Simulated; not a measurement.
# GeHO (doublet): PBE, BLYP, r2SCAN, B97M-V, PBE0, B3LYP, wB97M-V, B2PLYP over vertical spin and charge gaps, def2-QZVPP, part 2 of 3

Gaussian basis; def2-QZVPP, all electrons in the functionals, frozen cores in the correlation of double hybrids and RPA.

## 14. B97M-V, charge 0, doublet

in.yaml reads:

```yaml
crystal:
  periodic: [false, false, false]
  atoms:
    - {symbol: Ge, position_ang: [0.000000, 0.013397, 0.343250]}
    - {symbol: O, position_ang: [0.000000, -0.107250, -1.438746]}
    - {symbol: H, position_ang: [0.000000, 0.736912, -1.899543]}
basis:
  gaussian: {orbitals: "def2-QZVPP.json"}
magnetization: {spin_polarized: true, initial_magnetization: 1}
hamiltonian: {xc: {name: B97M-V}}
```

Run with:

```sh
$ dft run in.yaml --threads 1 --pin off --events-out ev --progress --plain --max-ram 2393MiB
```

Output, shortened:

```text
Functional definition: B97M-V
  name "B97M-V"
  cite "Mardirossian & Head-Gordon, J. Chem. Phys. 142, 074111 (2015) doi:10.1063/1.4907719"
  cite "Becke, J. Chem. Phys. 107, 8554 (1997) doi:10.1063/1.475007"
  cite "Vydrov & Van Voorhis, J. Chem. Phys. 133, 244103 (2010) doi:10.1063/1.3521275"
  # Of w^i u^j: cxij and so on, Table III.
[...]
  gx(w, u) = cx00 + cx01*u + cx02*u^2 + (cx10 + cx11*u)*w
[...]
  gos(w, u) = cos00 + cos01*u + cos03*u^3 + cos10*w + cos32*w^3*u^2
[...]
      + integral(e_c_pw_mod_opposite_spin*gos(b97_w_opposite, b97_u_opposite)) + vv10(b, c)
745 factors; their error is unknown
[...]
mean field -58571.80946716 eV, -2152.4742965198 hartree, gradient 1.5e-5 eV, S^2 0.753929; 4 other end points of the search recorded, 0 dependent functions left out
reference -58571.80951462 eV, -2152.4742982640 hartree; 21, 20 occupied and 155, 156 virtual orbitals, 745 factors
Total energy: -58571.80951462 eV, -2152.4742982640 hartree
```

It took 33 s on 1 thread of Arm Neoverse V2, shared host; peak memory 0.38 GiB.

From the report: ⟨S²⟩ of the determinant 0.754 (pure doublet: 0.75).

## 15. B97M-V, charge 0, quartet

in.yaml: that of step 14 with these lines changed.

```diff
@@ -8,3 +8,3 @@
   gaussian: {orbitals: "def2-QZVPP.json"}
-magnetization: {spin_polarized: true, initial_magnetization: 1}
+magnetization: {spin_polarized: true, initial_magnetization: 3}
 hamiltonian: {xc: {name: B97M-V}}
```

Launched as before.

Output, shortened:

```text
Functional definition: B97M-V
  name "B97M-V"
  cite "Mardirossian & Head-Gordon, J. Chem. Phys. 142, 074111 (2015) doi:10.1063/1.4907719"
  cite "Becke, J. Chem. Phys. 107, 8554 (1997) doi:10.1063/1.475007"
  cite "Vydrov & Van Voorhis, J. Chem. Phys. 133, 244103 (2010) doi:10.1063/1.3521275"
  # Of w^i u^j: cxij and so on, Table III.
[...]
  gx(w, u) = cx00 + cx01*u + cx02*u^2 + (cx10 + cx11*u)*w
[...]
  gos(w, u) = cos00 + cos01*u + cos03*u^3 + cos10*w + cos32*w^3*u^2
[...]
      + integral(e_c_pw_mod_opposite_spin*gos(b97_w_opposite, b97_u_opposite)) + vv10(b, c)
745 factors; their error is unknown
[...]
mean field -58567.91672117 eV, -2152.3312407432 hartree, gradient 6.1e-5 eV, S^2 3.754262; 4 other end points of the search recorded, 0 dependent functions left out
reference -58567.91676998 eV, -2152.3312425370 hartree; 22, 19 occupied and 154, 157 virtual orbitals, 745 factors
Total energy: -58567.91676998 eV, -2152.3312425370 hartree
```

Wall time 30 s (1 thread of Arm Neoverse V2, shared host); peak memory 0.38 GiB.

From the report: ⟨S²⟩ of the determinant 3.754 (pure quartet: 3.75).

From charge 0, doublet: +375.6 kJ/mol.

## 16. B97M-V, charge 1, singlet

in.yaml: that of step 15 with these lines changed.

```diff
@@ -8,3 +8,3 @@
   gaussian: {orbitals: "def2-QZVPP.json"}
-magnetization: {spin_polarized: true, initial_magnetization: 3}
+total_charge: 1
 hamiltonian: {xc: {name: B97M-V}}
```

The command is unchanged.

Output, shortened:

```text
Functional definition: B97M-V
  name "B97M-V"
  cite "Mardirossian & Head-Gordon, J. Chem. Phys. 142, 074111 (2015) doi:10.1063/1.4907719"
  cite "Becke, J. Chem. Phys. 107, 8554 (1997) doi:10.1063/1.475007"
  cite "Vydrov & Van Voorhis, J. Chem. Phys. 133, 244103 (2010) doi:10.1063/1.3521275"
  # Of w^i u^j: cxij and so on, Table III.
[...]
  gx(w, u) = cx00 + cx01*u + cx02*u^2 + (cx10 + cx11*u)*w
[...]
  gos(w, u) = cos00 + cos01*u + cos03*u^3 + cos10*w + cos32*w^3*u^2
[...]
      + integral(e_c_pw_mod_opposite_spin*gos(b97_w_opposite, b97_u_opposite)) + vv10(b, c)
745 factors; their error is unknown
[...]
mean field -58564.70918177 eV, -2152.2133658443 hartree, gradient 1.3e-5 eV, S^2 0.000000; 0 other end points of the search recorded, 0 dependent functions left out
reference -58564.70922705 eV, -2152.2133675085 hartree; 20, 20 occupied and 156, 156 virtual orbitals, 745 factors
Total energy: -58564.70922705 eV, -2152.2133675085 hartree
```

Wall time 8.5 s (1 thread of Arm Neoverse V2, shared host).

From charge 0, doublet: +685.1 kJ/mol.

## 17. B97M-V, charge 1, triplet

in.yaml: that of step 16 with these lines changed.

```diff
@@ -9,2 +9,3 @@
 total_charge: 1
+magnetization: {spin_polarized: true, initial_magnetization: 2}
 hamiltonian: {xc: {name: B97M-V}}
```

Launched as before.

Output, shortened:

```text
Functional definition: B97M-V
  name "B97M-V"
  cite "Mardirossian & Head-Gordon, J. Chem. Phys. 142, 074111 (2015) doi:10.1063/1.4907719"
  cite "Becke, J. Chem. Phys. 107, 8554 (1997) doi:10.1063/1.475007"
  cite "Vydrov & Van Voorhis, J. Chem. Phys. 133, 244103 (2010) doi:10.1063/1.3521275"
  # Of w^i u^j: cxij and so on, Table III.
[...]
  gx(w, u) = cx00 + cx01*u + cx02*u^2 + (cx10 + cx11*u)*w
[...]
  gos(w, u) = cos00 + cos01*u + cos03*u^3 + cos10*w + cos32*w^3*u^2
[...]
      + integral(e_c_pw_mod_opposite_spin*gos(b97_w_opposite, b97_u_opposite)) + vv10(b, c)
745 factors; their error is unknown
[...]
mean field -58560.69989384 eV, -2152.0660272306 hartree, gradient 1.3e-5 eV, S^2 2.005241; 11 other end points of the search recorded, 0 dependent functions left out
reference -58560.69994558 eV, -2152.0660291318 hartree; 21, 19 occupied and 155, 157 virtual orbitals, 745 factors
Total energy: -58560.69994558 eV, -2152.0660291318 hartree
```

It took 97 s on 1 thread of Arm Neoverse V2, shared host; peak memory 0.45 GiB.

From the report: ⟨S²⟩ of the determinant 2.005 (pure triplet: 2.00).

From charge 0, doublet: +1071.9 kJ/mol.

## 18. PBE0, charge 0, doublet

in.yaml: that of step 17 with these lines changed.

```diff
@@ -8,4 +8,4 @@
   gaussian: {orbitals: "def2-QZVPP.json"}
-total_charge: 1
-magnetization: {spin_polarized: true, initial_magnetization: 2}
-hamiltonian: {xc: {name: B97M-V}}
+magnetization: {spin_polarized: true, initial_magnetization: 1}
+hamiltonian: {xc: {name: PBE0}}
+output: {orbitals: {seedname: orbitals}}
```

Launched as before.

Output, shortened:

```text
Functional definition: PBE0
  name "PBE0"
  cite "Adamo & Barone, J. Chem. Phys. 110, 6158 (1999) doi:10.1063/1.478522"
  cite "Perdew, Burke & Ernzerhof, Phys. Rev. Lett. 77, 3865 (1996) doi:10.1103/PhysRevLett.77.3865"
  parent pbe
[...]
792 factors; their error is unknown
[...]
mean field -58573.90151925 eV, -2152.5511780162 hartree, gradient 4.6e-6 eV, S^2 0.754824; 1 other end points of the search recorded, 0 dependent functions left out
reference -58573.90154453 eV, -2152.5511789449 hartree; 21, 20 occupied and 155, 156 virtual orbitals, 792 factors
Total energy: -58573.90154453 eV, -2152.5511789449 hartree
```

Wall time 7 s (1 thread of Arm Neoverse V2, shared host); peak memory 0.35 GiB.

From the report: ⟨S²⟩ of the determinant 0.755 (pure doublet: 0.75).

## 19. PBE0, charge 0, quartet

in.yaml: that of step 18 with these lines changed.

```diff
@@ -8,3 +8,3 @@
   gaussian: {orbitals: "def2-QZVPP.json"}
-magnetization: {spin_polarized: true, initial_magnetization: 1}
+magnetization: {spin_polarized: true, initial_magnetization: 3}
 hamiltonian: {xc: {name: PBE0}}
```

Launched as before.

Output, shortened:

```text
Functional definition: PBE0
  name "PBE0"
  cite "Adamo & Barone, J. Chem. Phys. 110, 6158 (1999) doi:10.1063/1.478522"
  cite "Perdew, Burke & Ernzerhof, Phys. Rev. Lett. 77, 3865 (1996) doi:10.1103/PhysRevLett.77.3865"
  parent pbe
[...]
792 factors; their error is unknown
[...]
mean field -58570.22203208 eV, -2152.4159593566 hartree, gradient 3.2e-5 eV, S^2 3.755178; 1 other end points of the search recorded, 0 dependent functions left out
reference -58570.22205866 eV, -2152.4159603334 hartree; 22, 19 occupied and 154, 157 virtual orbitals, 792 factors
Total energy: -58570.22205866 eV, -2152.4159603334 hartree
```

Run time: 6 s. Hardware: 1 thread of Arm Neoverse V2, shared host; peak memory 0.34 GiB.

From the report: ⟨S²⟩ of the determinant 3.755 (pure quartet: 3.75).

From charge 0, doublet: +355.0 kJ/mol.

## 20. PBE0, charge 1, singlet

in.yaml: that of step 19 with these lines changed.

```diff
@@ -8,3 +8,3 @@
   gaussian: {orbitals: "def2-QZVPP.json"}
-magnetization: {spin_polarized: true, initial_magnetization: 3}
+total_charge: 1
 hamiltonian: {xc: {name: PBE0}}
```

Same command.

Output, shortened:

```text
Functional definition: PBE0
  name "PBE0"
  cite "Adamo & Barone, J. Chem. Phys. 110, 6158 (1999) doi:10.1063/1.478522"
  cite "Perdew, Burke & Ernzerhof, Phys. Rev. Lett. 77, 3865 (1996) doi:10.1103/PhysRevLett.77.3865"
  parent pbe
[...]
792 factors; their error is unknown
[...]
mean field -58566.69153665 eV, -2152.2862160427 hartree, gradient 7.1e-5 eV, S^2 0.000000; 0 other end points of the search recorded, 0 dependent functions left out
reference -58566.69155999 eV, -2152.2862169003 hartree; 20, 20 occupied and 156, 156 virtual orbitals, 792 factors
Total energy: -58566.69155999 eV, -2152.2862169003 hartree
```

Wall time 2.8 s (1 thread of Arm Neoverse V2, shared host); peak memory 0.28 GiB.

From charge 0, doublet: +695.7 kJ/mol.

## 21. PBE0, charge 1, triplet

in.yaml: that of step 20 with these lines changed.

```diff
@@ -9,2 +9,3 @@
 total_charge: 1
+magnetization: {spin_polarized: true, initial_magnetization: 2}
 hamiltonian: {xc: {name: PBE0}}
```

Launched as before.

Output, shortened:

```text
Functional definition: PBE0
  name "PBE0"
  cite "Adamo & Barone, J. Chem. Phys. 110, 6158 (1999) doi:10.1063/1.478522"
  cite "Perdew, Burke & Ernzerhof, Phys. Rev. Lett. 77, 3865 (1996) doi:10.1103/PhysRevLett.77.3865"
  parent pbe
[...]
792 factors; their error is unknown
[...]
mean field -58562.78661971 eV, -2152.1427129918 hartree, gradient 7.9e-6 eV, S^2 2.009144; 2 other end points of the search recorded, 0 dependent functions left out
reference -58562.78664754 eV, -2152.1427140145 hartree; 21, 19 occupied and 155, 157 virtual orbitals, 792 factors
Total energy: -58562.78664754 eV, -2152.1427140145 hartree
```

Wall time 10 s (1 thread of Arm Neoverse V2, shared host); peak memory 0.35 GiB.

From the report: ⟨S²⟩ of the determinant 2.009 (pure triplet: 2.00).

From charge 0, doublet: +1072.4 kJ/mol.

## 22. B3LYP, charge 0, doublet

in.yaml: that of step 21 with these lines changed.

```diff
@@ -8,5 +8,3 @@
   gaussian: {orbitals: "def2-QZVPP.json"}
-total_charge: 1
-magnetization: {spin_polarized: true, initial_magnetization: 2}
-hamiltonian: {xc: {name: PBE0}}
-output: {orbitals: {seedname: orbitals}}
+magnetization: {spin_polarized: true, initial_magnetization: 1}
+hamiltonian: {xc: {name: B3LYP}}
```

Same command.

Output, shortened:

```text
Functional definition: B3LYP
  name "B3LYP"
  cite "Stephens, Devlin, Chabalowski & Frisch, J. Phys. Chem. 98, 11623 (1994) doi:10.1021/j100096a001"
  cite "Becke, Phys. Rev. A 38, 3098 (1988) doi:10.1103/PhysRevA.38.3098"
  cite "Lee, Yang & Parr, Phys. Rev. B 37, 785 (1988) doi:10.1103/PhysRevB.37.785"
  cite "Vosko, Wilk & Nusair, Can. J. Phys. 58, 1200 (1980) doi:10.1139/p80-159"
[...]
792 factors; their error is unknown
[...]
mean field -58584.66107668 eV, -2152.9465844583 hartree, gradient 1.5e-5 eV, S^2 0.753013; 4 other end points of the search recorded, 0 dependent functions left out
reference -58584.66126027 eV, -2152.9465912054 hartree; 21, 20 occupied and 155, 156 virtual orbitals, 792 factors
Total energy: -58584.66126027 eV, -2152.9465912054 hartree
```

Run time: 14 s. Hardware: 1 thread of Arm Neoverse V2, shared host; peak memory 0.37 GiB.

From the report: ⟨S²⟩ of the determinant 0.753 (pure doublet: 0.75).

## 23. B3LYP, charge 0, quartet

in.yaml: that of step 22 with these lines changed.

```diff
@@ -8,3 +8,3 @@
   gaussian: {orbitals: "def2-QZVPP.json"}
-magnetization: {spin_polarized: true, initial_magnetization: 1}
+magnetization: {spin_polarized: true, initial_magnetization: 3}
 hamiltonian: {xc: {name: B3LYP}}
```

Launched as before.

Output, shortened:

```text
Functional definition: B3LYP
  name "B3LYP"
  cite "Stephens, Devlin, Chabalowski & Frisch, J. Phys. Chem. 98, 11623 (1994) doi:10.1021/j100096a001"
  cite "Becke, Phys. Rev. A 38, 3098 (1988) doi:10.1103/PhysRevA.38.3098"
  cite "Lee, Yang & Parr, Phys. Rev. B 37, 785 (1988) doi:10.1103/PhysRevB.37.785"
  cite "Vosko, Wilk & Nusair, Can. J. Phys. 58, 1200 (1980) doi:10.1139/p80-159"
[...]
792 factors; their error is unknown
[...]
mean field -58580.67645543 eV, -2152.8001523286 hartree, gradient 5.6e-6 eV, S^2 3.754721; 1 other end points of the search recorded, 0 dependent functions left out
reference -58580.67664044 eV, -2152.8001591275 hartree; 22, 19 occupied and 154, 157 virtual orbitals, 792 factors
Total energy: -58580.67664044 eV, -2152.8001591275 hartree
```

Wall time 7 s (1 thread of Arm Neoverse V2, shared host); peak memory 0.34 GiB.

From the report: ⟨S²⟩ of the determinant 3.755 (pure quartet: 3.75).

From charge 0, doublet: +384.5 kJ/mol.

## 24. B3LYP, charge 1, singlet

in.yaml: that of step 23 with these lines changed.

```diff
@@ -8,3 +8,3 @@
   gaussian: {orbitals: "def2-QZVPP.json"}
-magnetization: {spin_polarized: true, initial_magnetization: 3}
+total_charge: 1
 hamiltonian: {xc: {name: B3LYP}}
```

The command is unchanged.

Output, shortened:

```text
Functional definition: B3LYP
  name "B3LYP"
  cite "Stephens, Devlin, Chabalowski & Frisch, J. Phys. Chem. 98, 11623 (1994) doi:10.1021/j100096a001"
  cite "Becke, Phys. Rev. A 38, 3098 (1988) doi:10.1103/PhysRevA.38.3098"
  cite "Lee, Yang & Parr, Phys. Rev. B 37, 785 (1988) doi:10.1103/PhysRevB.37.785"
  cite "Vosko, Wilk & Nusair, Can. J. Phys. 58, 1200 (1980) doi:10.1139/p80-159"
[...]
792 factors; their error is unknown
[...]
mean field -58577.46953271 eV, -2152.6823000923 hartree, gradient 5.1e-5 eV, S^2 0.000000; 0 other end points of the search recorded, 0 dependent functions left out
reference -58577.46971598 eV, -2152.6823068272 hartree; 20, 20 occupied and 156, 156 virtual orbitals, 792 factors
Total energy: -58577.46971598 eV, -2152.6823068272 hartree
```

Run time: 3 s. Hardware: 1 thread of Arm Neoverse V2, shared host; peak memory 0.28 GiB.

From charge 0, doublet: +693.9 kJ/mol.

## 25. B3LYP, charge 1, triplet

in.yaml: that of step 24 with these lines changed.

```diff
@@ -9,2 +9,3 @@
 total_charge: 1
+magnetization: {spin_polarized: true, initial_magnetization: 2}
 hamiltonian: {xc: {name: B3LYP}}
```

The command is unchanged.

Output, shortened:

```text
Functional definition: B3LYP
  name "B3LYP"
  cite "Stephens, Devlin, Chabalowski & Frisch, J. Phys. Chem. 98, 11623 (1994) doi:10.1021/j100096a001"
  cite "Becke, Phys. Rev. A 38, 3098 (1988) doi:10.1103/PhysRevA.38.3098"
  cite "Lee, Yang & Parr, Phys. Rev. B 37, 785 (1988) doi:10.1103/PhysRevB.37.785"
  cite "Vosko, Wilk & Nusair, Can. J. Phys. 58, 1200 (1980) doi:10.1139/p80-159"
[...]
792 factors; their error is unknown
[...]
mean field -58573.39131854 eV, -2152.5324284857 hartree, gradient 5.8e-6 eV, S^2 2.006797; 2 other end points of the search recorded, 0 dependent functions left out
reference -58573.39150536 eV, -2152.5324353514 hartree; 21, 19 occupied and 155, 157 virtual orbitals, 792 factors
Total energy: -58573.39150536 eV, -2152.5324353514 hartree
```

Run time: 13 s. Hardware: 1 thread of Arm Neoverse V2, shared host; peak memory 0.5 GiB.

From the report: ⟨S²⟩ of the determinant 2.007 (pure triplet: 2.00).

From charge 0, doublet: +1087.4 kJ/mol.

(Part 2 of 3 ends here.)
